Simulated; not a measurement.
**The niobium atom (sextet): density functionals in def2-QZVPP**

What do functionals of several rungs give for the niobium atom (sextet)?

Program: an electronic-structure code, Gaussian basis. Level of theory: def2-QZVPP, all electrons in the functionals, frozen cores in the correlation of double hybrids and RPA. These are calculated values, not measurements.

Plan: SPW92, PBE, BLYP, revPBE, r2SCAN, B97M-V, PBE0, B3LYP, r2SCANh, r2SCAN0, BHLYP, CAM-B3LYP, wB97X-V, wB97M-V, HSE06, B2PLYP, PBE-QIDH.

### Step 1. The atom

A free atom, in its lowest state of this spin that the program finds. No spin-orbit coupling is included. Elements past krypton take def2 core potentials.

1 atom, charge 0, spin multiplicity 6.

No dispersion term is added; B97M-V, wB97X-V, wB97M-V hold VV10 nonlocal correlation. B3LYP takes the VWN-RPA correlation. HSE06 is the plane-wave form.

### Step 2. SPW92 (unrestricted)

Input file in.yaml:

```yaml
crystal:
  periodic: [false, false, false]
  atoms:
    - {symbol: Nb, position_ang: [0.000000, 0.000000, 0.000000]}
basis:
  gaussian: {orbitals: "def2-QZVPP.json"}
magnetization: {spin_polarized: true, initial_magnetization: 5}
hamiltonian: {xc: {name: SPW92}}
```

On the command line:

```
dft run in.yaml --threads 1 --pin off --events-out ev --progress --plain --max-ram 2611MiB
```

Output:

```text
Functional definition: SPW92
  name "SPW92"
  cite "Dirac, Proc. Camb. Phil. Soc. 26, 376 (1930) doi:10.1017/S0305004100016108"
  cite "Slater, Phys. Rev. 81, 385 (1951) doi:10.1103/PhysRev.81.385"
  cite "Perdew & Wang, Phys. Rev. B 45, 13244 (1992) doi:10.1103/PhysRevB.45.13244"
  exchange = slater_x
  correlation = pw_c
375 factors; their error is unknown
mean field evaluation 1: about -1537.0292 eV, gradient 2.7e1 eV
mean field evaluation 2: about -1498.1573 eV, gradient 6.0e1 eV
mean field evaluation 4: about -1542.1235 eV, gradient 7.9e0 eV
mean field evaluation 8: about -1542.1832 eV, gradient 6.8e0 eV
mean field evaluation 16: about -1542.3497 eV, gradient 2.0e-2 eV
mean field evaluation 32: about -1541.7787 eV, gradient 6.6e0 eV
mean field evaluation 64: about -1542.3496 eV, gradient 9.2e-4 eV
mean field evaluation 96: about -1538.5975 eV, gradient 1.1e1 eV
mean field -1542.34955426 eV, -56.6803006769 hartree, gradient 5.4e-6 eV, S^2 8.750296; 8 other end points of the search recorded, 0 dependent functions left out
reference -1542.34958206 eV, -56.6803016985 hartree; 9, 4 occupied and 72, 77 virtual orbitals, 375 factors
Total energy: -1542.34958206 eV, -56.6803016985 hartree
```

Run time: 5.5 s. Hardware: 1 thread of Intel Xeon, shared host.

From the report: ⟨S²⟩ of the determinant 8.750 (pure sextet: 8.75).

### Step 3. PBE (unrestricted)

Changes to in.yaml since step 2:

```diff
@@ -7,2 +7,3 @@
 magnetization: {spin_polarized: true, initial_magnetization: 5}
-hamiltonian: {xc: {name: SPW92}}
+hamiltonian: {xc: {name: PBE}}
+output: {orbitals: {seedname: orbitals}}
```

The command is unchanged.

Output (excerpt; [...] marks lines left out):

```text
Functional definition: PBE
  name "PBE"
  cite "Perdew, Burke & Ernzerhof, Phys. Rev. Lett. 77, 3865 (1996) doi:10.1103/PhysRevLett.77.3865"
  parent pbe
[...]
375 factors; their error is unknown
[...]
mean field -1546.75512366 eV, -56.8422023662 hartree, gradient 5.0e-6 eV, S^2 8.750676; 8 other end points of the search recorded, 0 dependent functions left out
reference -1546.75516021 eV, -56.8422037094 hartree; 9, 4 occupied and 72, 77 virtual orbitals, 375 factors
Total energy: -1546.75516021 eV, -56.8422037094 hartree
```

Run time: 12 s. Hardware: 1 thread of Intel Xeon, shared host.

From the report: ⟨S²⟩ of the determinant 8.751 (pure sextet: 8.75).

### Step 4. BLYP (unrestricted)

Changes to in.yaml since step 3:

```diff
@@ -7,3 +7,2 @@
 magnetization: {spin_polarized: true, initial_magnetization: 5}
-hamiltonian: {xc: {name: PBE}}
-output: {orbitals: {seedname: orbitals}}
+hamiltonian: {xc: {name: BLYP}}
```

The command is unchanged.

Output (excerpt; [...] marks lines left out):

```text
Functional definition: BLYP
  name "BLYP"
  cite "Becke, Phys. Rev. A 38, 3098 (1988) doi:10.1103/PhysRevA.38.3098"
  cite "Lee, Yang & Parr, Phys. Rev. B 37, 785 (1988) doi:10.1103/PhysRevB.37.785"
[...]
375 factors; their error is unknown
[...]
mean field -1545.41656041 eV, -56.7930110742 hartree, gradient 3.8e-6 eV, S^2 8.750356; 9 other end points of the search recorded, 0 dependent functions left out
reference -1545.41679662 eV, -56.7930197548 hartree; 9, 4 occupied and 72, 77 virtual orbitals, 375 factors
Total energy: -1545.41679662 eV, -56.7930197548 hartree
```

Run time: 15 s. Hardware: 1 thread of Intel Xeon, shared host.

From the report: ⟨S²⟩ of the determinant 8.750 (pure sextet: 8.75).

### Step 5. revPBE (unrestricted)

Changes to in.yaml since step 4:

```diff
@@ -7,2 +7,2 @@
 magnetization: {spin_polarized: true, initial_magnetization: 5}
-hamiltonian: {xc: {name: BLYP}}
+hamiltonian: {xc: {name: revPBE}}
```

Same command.

Output (excerpt; [...] marks lines left out):

```text
Functional definition: revPBE
  name "revPBE"
  cite "Zhang & Yang, Phys. Rev. Lett. 80, 890 (1998) doi:10.1103/PhysRevLett.80.890"
  cite "Perdew, Burke & Ernzerhof, Phys. Rev. Lett. 77, 3865 (1996) doi:10.1103/PhysRevLett.77.3865"
[...]
375 factors; their error is unknown
[...]
mean field -1547.77382995 eV, -56.8796391318 hartree, gradient 4.5e-6 eV, S^2 8.750797; 22 other end points of the search recorded, 0 dependent functions left out
reference -1547.77387538 eV, -56.8796408014 hartree; 9, 4 occupied and 72, 77 virtual orbitals, 375 factors
Total energy: -1547.77387538 eV, -56.8796408014 hartree
```

Run time: 21 s. Hardware: 1 thread of Intel Xeon, shared host.

From the report: ⟨S²⟩ of the determinant 8.751 (pure sextet: 8.75).

### Step 6. r2SCAN (unrestricted)

Changes to in.yaml since step 5:

```diff
@@ -7,2 +7,2 @@
 magnetization: {spin_polarized: true, initial_magnetization: 5}
-hamiltonian: {xc: {name: revPBE}}
+hamiltonian: {xc: {name: r2SCAN}}
```

Same command.

Output (excerpt; [...] marks lines left out):

```text
Functional definition: r2SCAN
  name "r2SCAN"
  cite "Furness, Kaplan, Ning, Perdew & Sun, J. Phys. Chem. Lett. 11, 8208 (2020) doi:10.1021/acs.jpclett.0c02405"
  cite "Furness, Kaplan, Ning, Perdew & Sun, J. Phys. Chem. Lett. 11, 9248 (2020) doi:10.1021/acs.jpclett.0c03077"
  parent r2scan
[...]
375 factors; their error is unknown
[...]
mean field -1547.32258612 eV, -56.8630562270 hartree, gradient 1.1e-6 eV, S^2 8.751811; 11 other end points of the search recorded, 0 dependent functions left out
reference -1547.32260406 eV, -56.8630568863 hartree; 9, 4 occupied and 72, 77 virtual orbitals, 375 factors
Total energy: -1547.32260406 eV, -56.8630568863 hartree
```

It took 34 s on 1 thread of Intel Xeon, shared host.

From the report: ⟨S²⟩ of the determinant 8.752 (pure sextet: 8.75).

### Step 7. B97M-V (unrestricted)

Changes to in.yaml since step 6:

```diff
@@ -7,2 +7,2 @@
 magnetization: {spin_polarized: true, initial_magnetization: 5}
-hamiltonian: {xc: {name: r2SCAN}}
+hamiltonian: {xc: {name: B97M-V}}
```

Same command.

Output (excerpt; [...] marks lines left out):

```text
Functional definition: B97M-V
  name "B97M-V"
  cite "Mardirossian & Head-Gordon, J. Chem. Phys. 142, 074111 (2015) doi:10.1063/1.4907719"
  cite "Becke, J. Chem. Phys. 107, 8554 (1997) doi:10.1063/1.475007"
  cite "Vydrov & Van Voorhis, J. Chem. Phys. 133, 244103 (2010) doi:10.1063/1.3521275"
  # Of w^i u^j: cxij and so on, Table III.
[...]
  gx(w, u) = cx00 + cx01*u + cx02*u^2 + (cx10 + cx11*u)*w
  gss(w, u) = css00 + css02*u^2 + css10*w + (css32*w^3 + css42*w^4)*u^2
  gos(w, u) = cos00 + cos01*u + cos03*u^3 + cos10*w + cos32*w^3*u^2
[...]
      + integral(e_c_pw_mod_opposite_spin*gos(b97_w_opposite, b97_u_opposite)) + vv10(b, c)
375 factors; their error is unknown
[...]
mean field -1546.71402367 eV, -56.8406919696 hartree, gradient 6.3e-6 eV, S^2 8.751039; 13 other end points of the search recorded, 0 dependent functions left out
reference -1546.71407321 eV, -56.8406937902 hartree; 9, 4 occupied and 72, 77 virtual orbitals, 375 factors
Total energy: -1546.71407321 eV, -56.8406937902 hartree
```

It took 65 s on 1 thread of Intel Xeon, shared host; peak memory 0.29 GiB.

From the report: ⟨S²⟩ of the determinant 8.751 (pure sextet: 8.75).

### Step 8. PBE0 (unrestricted)

Changes to in.yaml since step 7:

```diff
@@ -7,2 +7,3 @@
 magnetization: {spin_polarized: true, initial_magnetization: 5}
-hamiltonian: {xc: {name: B97M-V}}
+hamiltonian: {xc: {name: PBE0}}
+output: {orbitals: {seedname: orbitals}}
```

Same command.

Output (excerpt; [...] marks lines left out):

```text
Functional definition: PBE0
  name "PBE0"
  cite "Adamo & Barone, J. Chem. Phys. 110, 6158 (1999) doi:10.1063/1.478522"
  cite "Perdew, Burke & Ernzerhof, Phys. Rev. Lett. 77, 3865 (1996) doi:10.1103/PhysRevLett.77.3865"
  parent pbe
[...]
442 factors; their error is unknown
[...]
mean field -1546.20257705 eV, -56.8218966529 hartree, gradient 2.7e-6 eV, S^2 8.751265; 14 other end points of the search recorded, 0 dependent functions left out
reference -1546.20260451 eV, -56.8218976621 hartree; 9, 4 occupied and 72, 77 virtual orbitals, 442 factors
Total energy: -1546.20260451 eV, -56.8218976621 hartree
```

Run time: 17 s. Hardware: 1 thread of Intel Xeon, shared host.

From the report: ⟨S²⟩ of the determinant 8.751 (pure sextet: 8.75).

### Step 9. B3LYP (unrestricted)

Changes to in.yaml since step 8:

```diff
@@ -7,3 +7,2 @@
 magnetization: {spin_polarized: true, initial_magnetization: 5}
-hamiltonian: {xc: {name: PBE0}}
-output: {orbitals: {seedname: orbitals}}
+hamiltonian: {xc: {name: B3LYP}}
```

Same command.

Output (excerpt; [...] marks lines left out):

```text
Functional definition: B3LYP
  name "B3LYP"
  cite "Stephens, Devlin, Chabalowski & Frisch, J. Phys. Chem. 98, 11623 (1994) doi:10.1021/j100096a001"
  cite "Becke, Phys. Rev. A 38, 3098 (1988) doi:10.1103/PhysRevA.38.3098"
  cite "Lee, Yang & Parr, Phys. Rev. B 37, 785 (1988) doi:10.1103/PhysRevB.37.785"
  cite "Vosko, Wilk & Nusair, Can. J. Phys. 58, 1200 (1980) doi:10.1139/p80-159"
[...]
414 factors; their error is unknown
[...]
mean field -1546.79071234 eV, -56.8435102262 hartree, gradient 1.7e-6 eV, S^2 8.750645; 14 other end points of the search recorded, 0 dependent functions left out
reference -1546.79088914 eV, -56.8435167235 hartree; 9, 4 occupied and 72, 77 virtual orbitals, 414 factors
Total energy: -1546.79088914 eV, -56.8435167235 hartree
```

Run time: 31 s. Hardware: 1 thread of Intel Xeon, shared host.

From the report: ⟨S²⟩ of the determinant 8.751 (pure sextet: 8.75).

### Step 10. r2SCANh (unrestricted)

Changes to in.yaml since step 9:

```diff
@@ -7,2 +7,2 @@
 magnetization: {spin_polarized: true, initial_magnetization: 5}
-hamiltonian: {xc: {name: B3LYP}}
+hamiltonian: {xc: {name: r2SCANh}}
```

Same command.

Output (excerpt; [...] marks lines left out):

```text
Functional definition: r2SCANh
  name "r2SCANh"
  cite "Bursch, Neugebauer, Ehlert & Grimme, J. Chem. Phys. 156, 134105 (2022) doi:10.1063/5.0086040"
  cite "Furness, Kaplan, Ning, Perdew & Sun, J. Phys. Chem. Lett. 11, 8208 (2020) doi:10.1021/acs.jpclett.0c02405"
  cite "Furness, Kaplan, Ning, Perdew & Sun, J. Phys. Chem. Lett. 11, 9248 (2020) doi:10.1021/acs.jpclett.0c03077"
  parent r2scan
[...]
375 factors; their error is unknown
[...]
mean field -1546.94903162 eV, -56.8493283523 hartree, gradient 5.6e-6 eV, S^2 8.751984; 12 other end points of the search recorded, 0 dependent functions left out
reference -1546.94904817 eV, -56.8493289607 hartree; 9, 4 occupied and 72, 77 virtual orbitals, 375 factors
Total energy: -1546.94904817 eV, -56.8493289607 hartree
```

It took 30 s on 1 thread of Intel Xeon, shared host.

From the report: ⟨S²⟩ of the determinant 8.752 (pure sextet: 8.75).

[end of part 1 of 2]
